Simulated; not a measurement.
# CH₈SeSi₂: single points with varied inputs

Aim: run CH₈SeSi₂ under a spread of inputs, and see what each costs and gives.

The runs use an electronic-structure code, Gaussian basis; the settings change from run to run.

## Step 1: The molecule

An earlier PBE0-D4 in a triple-zeta def2 set relaxation fixed the geometry.

SMILES `[SiH3]C[SiH2][SeH]`, 12 atoms, charge 0, spin multiplicity 1.

Atoms are counted from 1 here; the program's logs count them from 0.

Bond lengths: Si1–C2 1.878 Å, Si1–H5 1.484 Å, Si1–H6 1.489 Å, Si1–H7 1.487 Å, C2–Si3 1.865 Å, C2–H8 1.096 Å, C2–H9 1.095 Å, Si3–Se4 2.284 Å, Si3–H10 1.485 Å, Si3–H11 1.486 Å, Se4–H12 1.470 Å. Angles: C2–Si1–H5 110.7°, C2–Si1–H6 109.9°, C2–Si1–H7 110.3°, H5–Si1–H6 108.5°, H5–Si1–H7 109.1°, H6–Si1–H7 108.3°, Si1–C2–Si3 114.3°, Si1–C2–H8 109.2°, Si1–C2–H9 109.0°, Si3–C2–H8 107.6°, Si3–C2–H9 109.5°, H8–C2–H9 106.9°, C2–Si3–Se4 112.5°, C2–Si3–H10 110.5°, C2–Si3–H11 110.8°, Se4–Si3–H10 103.3°, Se4–Si3–H11 110.1°, H10–Si3–H11 109.4° and more.

## Step 2: B97M-V/pcseg-2

Options: a grid of angular degree 23, high accuracy.

The input, in.yaml:

```yaml
crystal:
  periodic: [false, false, false]
  atoms:
    - {symbol: Si, position_ang: [-0.587047, 1.604445, 0.015766]}
    - {symbol: C, position_ang: [-0.177778, 0.020675, 0.937992]}
    - {symbol: Si, position_ang: [0.968790, -1.128873, 0.019500]}
    - {symbol: Se, position_ang: [0.336519, -1.441244, -2.153130]}
    - {symbol: H, position_ang: [-1.627664, 1.357312, -1.012967]}
    - {symbol: H, position_ang: [-1.097655, 2.628062, 0.968613]}
    - {symbol: H, position_ang: [0.630551, 2.146018, -0.644766]}
    - {symbol: H, position_ang: [0.298398, 0.271549, 1.893133]}
    - {symbol: H, position_ang: [-1.108957, -0.504423, 1.174667]}
    - {symbol: H, position_ang: [2.321128, -0.527584, -0.100940]}
    - {symbol: H, position_ang: [1.071823, -2.439100, 0.713961]}
    - {symbol: H, position_ang: [-0.951110, -2.041937, -1.777828]}
basis:
  gaussian: {orbitals: pcseg-2, final_grid: {core_spheres: 8, valence_spheres: 7, degree: 23}}
hamiltonian: {xc: {name: B97M-V}}
accuracy: high
```

The run is started by

```bash
$ dft run in.yaml --threads 4 --pin off --events-out ev --progress --plain --max-ram 10444MiB
```

Log:

```text
Functional definition: B97M-V
  name "B97M-V"
  cite "Mardirossian & Head-Gordon, J. Chem. Phys. 142, 074111 (2015) doi:10.1063/1.4907719"
  cite "Becke, J. Chem. Phys. 107, 8554 (1997) doi:10.1063/1.475007"
  cite "Vydrov & Van Voorhis, J. Chem. Phys. 133, 244103 (2010) doi:10.1063/1.3521275"
  # Of w^i u^j: cxij and so on, Table III.
  parameter cx00 = 1.000
  parameter cx01 = 1.308
  parameter cx02 = 1.901
  parameter cx10 = 0.416
  parameter cx11 = 3.070
  parameter css00 = 1.000
  parameter css02 = -1.855
  parameter css10 = -5.668
  parameter css32 = -20.497
  parameter css42 = -20.364
  parameter cos00 = 1.000
  parameter cos01 = 1.573
  parameter cos03 = -6.298
  parameter cos10 = 2.535
  parameter cos32 = -6.427
  parameter b = 6.0
  parameter c = 0.01
  gx(w, u) = cx00 + cx01*u + cx02*u^2 + (cx10 + cx11*u)*w
  gss(w, u) = css00 + css02*u^2 + css10*w + (css32*w^3 + css42*w^4)*u^2
  gos(w, u) = cos00 + cos01*u + cos03*u^3 + cos10*w + cos32*w^3*u^2
  exchange = spin_sum(e_x_unif_s*gx(b97_w, b97_u_x))
  correlation = spin_sum(e_c_pw_mod_same_spin*gss(b97_w, b97_u_same))
      + integral(e_c_pw_mod_opposite_spin*gos(b97_w_opposite, b97_u_opposite)) + vv10(b, c)
4595 factors; integrals over basis functions are off by at most 2.8e-8 eV
mean field evaluation 1: about -82251.6996 eV, gradient 5.4e1 eV
mean field evaluation 2: about -82241.0407 eV, gradient 7.6e1 eV
mean field evaluation 4: about -82258.9830 eV, gradient 4.3e0 eV
mean field evaluation 8: about -82259.0183 eV, gradient 9.5e-2 eV
mean field evaluation 16: about -82259.0184 eV, gradient 3.5e-5 eV
mean field -82259.01836205 eV, -3022.9631676400 hartree, gradient 8.9e-8 eV, S^2 0.000000; 0 other end points of the search recorded, 0 dependent functions left out
reference -82259.01837086 eV, -3022.9631679637 hartree; 38, 38 occupied and 215, 215 virtual orbitals, 4595 factors
Total energy: -82259.01837086 eV, -3022.9631679637 hartree
```

It took 14 s on 4 threads of INTEL XEON PLATINUM 8581C at 2.10GHz, shared host; peak memory 1.7 GiB.

## Step 3: revPBE/cc-pVDZ

This run has unrestricted orbitals, D3(BJ) dispersion, relativity set to scalar.

in.yaml: that of step 2 with these lines changed.

```diff
@@ -16,4 +16,4 @@
 basis:
-  gaussian: {orbitals: pcseg-2, final_grid: {core_spheres: 8, valence_spheres: 7, degree: 23}}
-hamiltonian: {xc: {name: B97M-V}}
-accuracy: high
+  gaussian: {orbitals: cc-pVDZ}
+magnetization: {spin_polarized: true, initial_magnetization: 0}
+hamiltonian: {xc: {name: revPBE}, dispersion: d3bj, pseudopotentials: {relativity: scalar}}
```

Same command.

Log:

```text
Functional definition: revPBE
  name "revPBE"
  cite "Zhang & Yang, Phys. Rev. Lett. 80, 890 (1998) doi:10.1103/PhysRevLett.80.890"
  cite "Perdew, Burke & Ernzerhof, Phys. Rev. Lett. 77, 3865 (1996) doi:10.1103/PhysRevLett.77.3865"
  parameter kappa = 1.245
  parameter beta = 0.06672455060314922
  exchange = pbe_x(kappa = kappa, mu = beta*pi^2/3)
  correlation = pbe_c(beta = beta)
1504 factors; their error is unknown
mean field evaluation 1: about -82882.3030 eV, gradient 3.6e1 eV
mean field evaluation 2: about -82870.3442 eV, gradient 5.4e1 eV
mean field evaluation 4: about -82889.0150 eV, gradient 3.0e0 eV
mean field evaluation 8: about -82889.0706 eV, gradient 4.9e-2 eV
mean field evaluation 16: about -82889.0409 eV, gradient 2.3e-5 eV
mean field -82889.04088762 eV, -3046.1160684103 hartree, gradient 2.3e-5 eV, S^2 0.000000; 0 other end points of the search recorded, 0 dependent functions left out
reference -82889.04093792 eV, -3046.1160702588 hartree; 38, 38 occupied and 79, 79 virtual orbitals, 1504 factors
Total energy: -82889.81097251 eV, -3046.1443685080 hartree
Relativity: scalar
```

Wall time 1.4 s (4 threads of INTEL XEON PLATINUM 8581C at 2.10GHz, shared host).

⟨S²⟩ 0.000.

## Step 4: B2PLYP/def2-mTZVP

Set apart from the defaults: density fitting with def2-universal-jkfit, high accuracy, the search for lower states set to light.

in.yaml: that of step 3 with these lines changed.

```diff
@@ -16,4 +16,6 @@
 basis:
-  gaussian: {orbitals: cc-pVDZ}
-magnetization: {spin_polarized: true, initial_magnetization: 0}
-hamiltonian: {xc: {name: revPBE}, dispersion: d3bj, pseudopotentials: {relativity: scalar}}
+  gaussian: {orbitals: def2-mTZVP, fitting: {mean_field: def2-universal-jkfit}}
+hamiltonian: {xc: {name: B2PLYP}}
+accuracy: high
+scf: {lower_state_search: light}
+output: {forces: true}
```

Launched as before.

Log:

```text
Functional definition: B2PLYP
  name "B2PLYP"
  cite "Grimme, J. Chem. Phys. 124, 034108 (2006) doi:10.1063/1.2148954"
  cite "Becke, Phys. Rev. A 38, 3098 (1988) doi:10.1103/PhysRevA.38.3098"
  cite "Lee, Yang & Parr, Phys. Rev. B 37, 785 (1988) doi:10.1103/PhysRevB.37.785"
  parameter a = 0.53
  parameter c = 0.27
  exchange = (1 - a)*b88_x + a*exact_x
  correlation = (1 - c)*lyp_c + c*(mp2_os + mp2_ss)
741 factors; integrals over basis functions are off by at most 6.1e-1 eV
mean field evaluation 1: about -82245.3184 eV, gradient 3.9e1 eV
mean field evaluation 2: about -82245.3174 eV, gradient 3.9e1 eV
mean field evaluation 4: about -82248.7672 eV, gradient 2.7e0 eV
mean field evaluation 8: about -82248.7909 eV, gradient 3.8e-2 eV
mean field evaluation 16: about -82248.7909 eV, gradient 2.8e-6 eV
mean field -82248.79094833 eV, -3022.5873171184 hartree, gradient 1.9e-8 eV, S^2 0.000000; 0 other end points of the search recorded, 0 dependent functions left out
20 core orbitals not correlated: weight in the atoms' cores, before any rotation towards them, 1.000 or more for the frozen orbitals, at most 0.000 for the correlated occupied ones
reference -82248.79098008 eV, -3022.5873182851 hartree; 18, 18 occupied and 85, 85 virtual orbitals, 741 factors
second order -17.48073399 eV of doubles, -0.00000000 eV of singles
the calculation of the forces begins
Total energy: -82253.51077826 eV, -3022.7607676688 hartree
Atom 0 at    -0.587047     1.604445     0.015766 Å, force    -0.105057     0.302818    -0.077474 eV/Å
Atom 1 at    -0.177778     0.020675     0.937992 Å, force    -0.030921    -0.048004     0.125257 eV/Å
Atom 2 at     0.968790    -1.128873     0.019500 Å, force     0.306206    -0.175536     0.155070 eV/Å
Atom 3 at     0.336519    -1.441244    -2.153130 Å, force     0.068438    -0.009306    -0.236244 eV/Å
Atom 4 at    -1.627664     1.357312    -1.012967 Å, force     0.077730     0.031976     0.084743 eV/Å
Atom 5 at    -1.097655     2.628062     0.968613 Å, force     0.036764    -0.073516    -0.077108 eV/Å
Atom 6 at     0.630551     2.146018    -0.644766 Å, force    -0.099175    -0.038515     0.051575 eV/Å
Atom 7 at     0.298398     0.271549     1.893133 Å, force    -0.084627    -0.031204    -0.046729 eV/Å
Atom 8 at    -1.108957    -0.504423     1.174667 Å, force     0.078702     0.054695     0.031535 eV/Å
Atom 9 at     2.321128    -0.527584    -0.100940 Å, force    -0.100993    -0.045169     0.024560 eV/Å
Atom 10 at     1.071823    -2.439100     0.713961 Å, force    -0.008514     0.105367    -0.041165 eV/Å
Atom 11 at    -0.951110    -2.041937    -1.777828 Å, force    -0.138554    -0.073606     0.005980 eV/Å
Dipole moment:    -0.133232    -0.049844     0.348834 e Å
```

It took 6.5 s on 4 threads of INTEL XEON PLATINUM 8581C at 2.10GHz, shared host; peak memory 0.3 GiB.

Largest force 0.386 eV/Å, dipole 1.81 D.

## Step 5: BLYP/pcseg-2

Set apart from the defaults: charge +1, multiplicity 2, atoms shaken by 0.08 Å, D4 dispersion.

The input, in.yaml:

```yaml
crystal:
  periodic: [false, false, false]
  atoms:
    - {symbol: Si, position_ang: [-0.572683, 1.700526, 0.132602]}
    - {symbol: C, position_ang: [-0.271624, 0.156431, 1.037145]}
    - {symbol: Si, position_ang: [1.003007, -1.049069, -0.104562]}
    - {symbol: Se, position_ang: [0.289131, -1.564665, -2.146694]}
    - {symbol: H, position_ang: [-1.781954, 1.338127, -0.978297]}
    - {symbol: H, position_ang: [-1.030905, 2.582835, 1.035026]}
    - {symbol: H, position_ang: [0.615122, 2.132330, -0.664370]}
    - {symbol: H, position_ang: [0.400539, 0.299715, 1.814446]}
    - {symbol: H, position_ang: [-1.006315, -0.486428, 1.056433]}
    - {symbol: H, position_ang: [2.376717, -0.525475, -0.104135]}
    - {symbol: H, position_ang: [1.130881, -2.499780, 0.658235]}
    - {symbol: H, position_ang: [-0.834876, -1.919469, -1.717001]}
basis:
  gaussian: {orbitals: pcseg-2}
total_charge: 1
magnetization: {spin_polarized: true, initial_magnetization: 1}
hamiltonian: {xc: {name: BLYP}, dispersion: d4}
output: {forces: true}
```

Launched as before.

Log:

```text
Functional definition: BLYP
  name "BLYP"
  cite "Becke, Phys. Rev. A 38, 3098 (1988) doi:10.1103/PhysRevA.38.3098"
  cite "Lee, Yang & Parr, Phys. Rev. B 37, 785 (1988) doi:10.1103/PhysRevB.37.785"
  parameter beta = 0.0042
  parameter a = 0.04918
  parameter b = 0.132
  parameter c = 0.2533
  parameter d = 0.349
  exchange = b88_x(beta = beta)
  correlation = lyp_c(a = a, b = b, c = c, d = d)
1462 factors; their error is unknown
mean field evaluation 1: about -82243.3389 eV, gradient 6.5e1 eV
mean field evaluation 2: about -82051.6541 eV, gradient 1.4e2 eV
mean field evaluation 4: about -82259.2792 eV, gradient 2.7e1 eV
mean field evaluation 8: about -82264.8778 eV, gradient 3.8e-1 eV
mean field evaluation 16: about -82264.8088 eV, gradient 7.7e-3 eV
mean field evaluation 32: about -82264.6207 eV, gradient 2.0e0 eV
mean field -82264.80879969 eV, -3023.1759622985 hartree, gradient 8.0e-6 eV, S^2 0.753318; 6 other end points of the search recorded, 0 dependent functions left out
the calculation of the forces begins
reference -82264.80925251 eV, -3023.1759789395 hartree; 38, 37 occupied and 215, 216 virtual orbitals, 1462 factors
Total energy: -82265.41099302 eV, -3023.1980924953 hartree
Atom 0 at    -0.572683     1.700526     0.132602 Å, force    -0.950176    -1.274741    -4.462561 eV/Å
Atom 1 at    -0.271624     0.156431     1.037145 Å, force     4.247991     0.947615    -3.010273 eV/Å
Atom 2 at     1.003007    -1.049069    -0.104562 Å, force     0.425841    -0.532807     2.702168 eV/Å
Atom 3 at     0.289131    -1.564665    -2.146694 Å, force     7.060954     2.290944    -3.991945 eV/Å
Atom 4 at    -1.781954     1.338127    -0.978297 Å, force     1.481407     0.386768     1.220468 eV/Å
Atom 5 at    -1.030905     2.582835     1.035026 Å, force    -0.953993     2.446277     2.195159 eV/Å
Atom 6 at     0.615122     2.132330    -0.664370 Å, force    -0.070192     0.067626     0.170475 eV/Å
Atom 7 at     0.400539     0.299715     1.814446 Å, force     0.767819    -0.111171     2.236997 eV/Å
Atom 8 at    -1.006315    -0.486428     1.056433 Å, force    -4.093295    -3.249276     1.141102 eV/Å
Atom 9 at     2.376717    -0.525475    -0.104135 Å, force     0.082504     0.206640    -0.362685 eV/Å
Atom 10 at     1.130881    -2.499780     0.658235 Å, force    -0.470392     1.320661    -0.668101 eV/Å
Atom 11 at    -0.834876    -1.919469    -1.717001 Å, force    -7.528467    -2.498536     2.829195 eV/Å
Dipole moment:     0.014520    -0.116722     0.371104 e Å
```

Wall time 6 s (4 threads of INTEL XEON PLATINUM 8581C at 2.10GHz, shared host); peak memory 0.55 GiB.

Largest force 8.429 eV/Å, ⟨S²⟩ 0.753.

## Step 6: B97M-V/6-31G

This run has finite nuclei, high accuracy.

The input, in.yaml:

```yaml
crystal:
  periodic: [false, false, false]
  atoms:
    - {symbol: Si, position_ang: [-0.587047, 1.604445, 0.015766]}
    - {symbol: C, position_ang: [-0.177778, 0.020675, 0.937992]}
    - {symbol: Si, position_ang: [0.968790, -1.128873, 0.019500]}
    - {symbol: Se, position_ang: [0.336519, -1.441244, -2.153130]}
    - {symbol: H, position_ang: [-1.627664, 1.357312, -1.012967]}
    - {symbol: H, position_ang: [-1.097655, 2.628062, 0.968613]}
    - {symbol: H, position_ang: [0.630551, 2.146018, -0.644766]}
    - {symbol: H, position_ang: [0.298398, 0.271549, 1.893133]}
    - {symbol: H, position_ang: [-1.108957, -0.504423, 1.174667]}
    - {symbol: H, position_ang: [2.321128, -0.527584, -0.100940]}
    - {symbol: H, position_ang: [1.071823, -2.439100, 0.713961]}
    - {symbol: H, position_ang: [-0.951110, -2.041937, -1.777828]}
basis:
  gaussian: {orbitals: 6-31G, nuclear_model: gaussian}
hamiltonian: {xc: {name: B97M-V}}
accuracy: high
```

Same command.

Log:

```text
Functional definition: B97M-V
  name "B97M-V"
  cite "Mardirossian & Head-Gordon, J. Chem. Phys. 142, 074111 (2015) doi:10.1063/1.4907719"
  cite "Becke, J. Chem. Phys. 107, 8554 (1997) doi:10.1063/1.475007"
  cite "Vydrov & Van Voorhis, J. Chem. Phys. 133, 244103 (2010) doi:10.1063/1.3521275"
  # Of w^i u^j: cxij and so on, Table III.
  parameter cx00 = 1.000
  parameter cx01 = 1.308
  parameter cx02 = 1.901
  parameter cx10 = 0.416
  parameter cx11 = 3.070
  parameter css00 = 1.000
  parameter css02 = -1.855
  parameter css10 = -5.668
  parameter css32 = -20.497
  parameter css42 = -20.364
  parameter cos00 = 1.000
  parameter cos01 = 1.573
  parameter cos03 = -6.298
  parameter cos10 = 2.535
  parameter cos32 = -6.427
  parameter b = 6.0
  parameter c = 0.01
  gx(w, u) = cx00 + cx01*u + cx02*u^2 + (cx10 + cx11*u)*w
  gss(w, u) = css00 + css02*u^2 + css10*w + (css32*w^3 + css42*w^4)*u^2
  gos(w, u) = cos00 + cos01*u + cos03*u^3 + cos10*w + cos32*w^3*u^2
  exchange = spin_sum(e_x_unif_s*gx(b97_w, b97_u_x))
  correlation = spin_sum(e_c_pw_mod_same_spin*gss(b97_w, b97_u_same))
      + integral(e_c_pw_mod_opposite_spin*gos(b97_w_opposite, b97_u_opposite)) + vv10(b, c)
1861 factors; integrals over basis functions are off by at most 6.4e-9 eV
mean field evaluation 1: about -82239.4137 eV, gradient 4.1e1 eV
mean field evaluation 2: about -82234.9913 eV, gradient 5.3e1 eV
mean field evaluation 4: about -82243.5931 eV, gradient 2.4e0 eV
mean field evaluation 8: about -82243.5987 eV, gradient 5.9e-2 eV
mean field evaluation 16: about -82243.5987 eV, gradient 2.9e-6 eV
mean field -82243.59871972 eV, -3022.3965062361 hartree, gradient 5.2e-8 eV, S^2 0.000000; 0 other end points of the search recorded, 0 dependent functions left out
reference -82243.59872607 eV, -3022.3965064697 hartree; 38, 38 occupied and 42, 42 virtual orbitals, 1861 factors
Total energy: -82243.59872607 eV, -3022.3965064697 hartree
```

Run time: 11 s. Hardware: 4 threads of INTEL XEON PLATINUM 8581C at 2.10GHz, shared host; peak memory 0.58 GiB.

## Step 7: revPBE/def2-TZVP

Set apart from the defaults: unrestricted orbitals, density fitting with def2-universal-jkfit, a grid of angular degree 47, D3(BJ) with three-body dispersion.

in.yaml: that of step 6 with these lines changed.

```diff
@@ -16,4 +16,4 @@
 basis:
-  gaussian: {orbitals: 6-31G, nuclear_model: gaussian}
-hamiltonian: {xc: {name: B97M-V}}
-accuracy: high
+  gaussian: {orbitals: def2-TZVP, fitting: {mean_field: def2-universal-jkfit}, final_grid: {core_spheres: 20, valence_spheres: 16, degree: 47}}
+magnetization: {spin_polarized: true, initial_magnetization: 0}
+hamiltonian: {xc: {name: revPBE}, dispersion: d3bjatm}
```

Launched as before.

Log:

```text
Functional definition: revPBE
  name "revPBE"
  cite "Zhang & Yang, Phys. Rev. Lett. 80, 890 (1998) doi:10.1103/PhysRevLett.80.890"
  cite "Perdew, Burke & Ernzerhof, Phys. Rev. Lett. 77, 3865 (1996) doi:10.1103/PhysRevLett.77.3865"
  parameter kappa = 1.245
  parameter beta = 0.06672455060314922
  exchange = pbe_x(kappa = kappa, mu = beta*pi^2/3)
  correlation = pbe_c(beta = beta)
741 factors; integrals over basis functions are off by at most 6.1e-1 eV
mean field evaluation 1: about -82255.9105 eV, gradient 4.4e1 eV
mean field evaluation 2: about -82237.5195 eV, gradient 6.5e1 eV
mean field evaluation 4: about -82264.8597 eV, gradient 4.8e0 eV
mean field evaluation 8: about -82264.9819 eV, gradient 2.4e-1 eV
mean field evaluation 16: about -82264.9823 eV, gradient 7.0e-5 eV
mean field -82264.98229829 eV, -3023.1823382544 hartree, gradient 7.0e-5 eV, S^2 0.000000; 0 other end points of the search recorded, 0 dependent functions left out
reference -82264.98235998 eV, -3023.1823405214 hartree; 38, 38 occupied and 163, 163 virtual orbitals, 741 factors
Total energy: -82265.75180636 eV, -3023.2106171545 hartree
```

It took 3.2 s on 4 threads of INTEL XEON PLATINUM 8581C at 2.10GHz, shared host; peak memory 0.41 GiB.

⟨S²⟩ 0.000.

## Step 8: RPA/def2-TZVP

Set apart from the defaults: unrestricted orbitals, atoms shaken by 0.08 Å, high accuracy.

The input, in.yaml:

```yaml
crystal:
  periodic: [false, false, false]
  atoms:
    - {symbol: Si, position_ang: [-0.599490, 1.675108, -0.056776]}
    - {symbol: C, position_ang: [-0.084726, -0.008083, 1.086518]}
    - {symbol: Si, position_ang: [0.956625, -1.141985, -0.028526]}
    - {symbol: Se, position_ang: [0.323632, -1.498803, -2.168843]}
    - {symbol: H, position_ang: [-1.468882, 1.341580, -0.999083]}
    - {symbol: H, position_ang: [-1.139556, 2.492917, 0.915192]}
    - {symbol: H, position_ang: [0.534371, 2.119910, -0.583081]}
    - {symbol: H, position_ang: [0.353075, 0.188678, 1.875186]}
    - {symbol: H, position_ang: [-1.105081, -0.383660, 1.365258]}
    - {symbol: H, position_ang: [2.324990, -0.474691, -0.058711]}
    - {symbol: H, position_ang: [1.165923, -2.390477, 0.765152]}
    - {symbol: H, position_ang: [-1.117124, -1.860937, -1.767699]}
basis:
  gaussian: {orbitals: def2-TZVP}
magnetization: {spin_polarized: true, initial_magnetization: 0}
hamiltonian: {xc: {name: HF}}
correlation: {method: rpa}
accuracy: high
```

Launched as before.

Log:

```text
Functional definition: HF
  name "HF"
  cite "Fock, Z. Phys. 61, 126 (1930) doi:10.1007/BF01340294"
  parent pbe
  exchange = exact_x
  correlation = 0
3662 factors; integrals over basis functions are off by at most 6.0e-9 eV
mean field evaluation 1: about -82181.5306 eV, gradient 2.2e1 eV
mean field evaluation 2: about -82181.5471 eV, gradient 2.2e1 eV
mean field evaluation 4: about -82184.6893 eV, gradient 2.6e0 eV
mean field evaluation 8: about -82184.7528 eV, gradient 2.8e-4 eV
mean field -82184.75275412 eV, -3020.2339568877 hartree, gradient 4.7e-8 eV, S^2 0.000000; 0 other end points of the search recorded, 0 dependent functions left out
20 core orbitals not correlated: weight in the atoms' cores, before any rotation towards them, 1.000 or more for the frozen orbitals, at most 0.000 for the correlated occupied ones
reference -82184.75275412 eV, -3020.2339568877 hartree; 18, 18 occupied and 163, 163 virtual orbitals, 3662 factors
Total energy: -82207.56805022 eV, -3021.0724035545 hartree
```

Wall time 15 s (4 threads of INTEL XEON PLATINUM 8581C at 2.10GHz, shared host); peak memory 1.5 GiB.

⟨S²⟩ 0.000.

[end of part 1 of 2]

Hardware used for the timed runs behind this: 4 threads of Intel Xeon Platinum 8581C. The machines were shared with other jobs. The program was a development build.
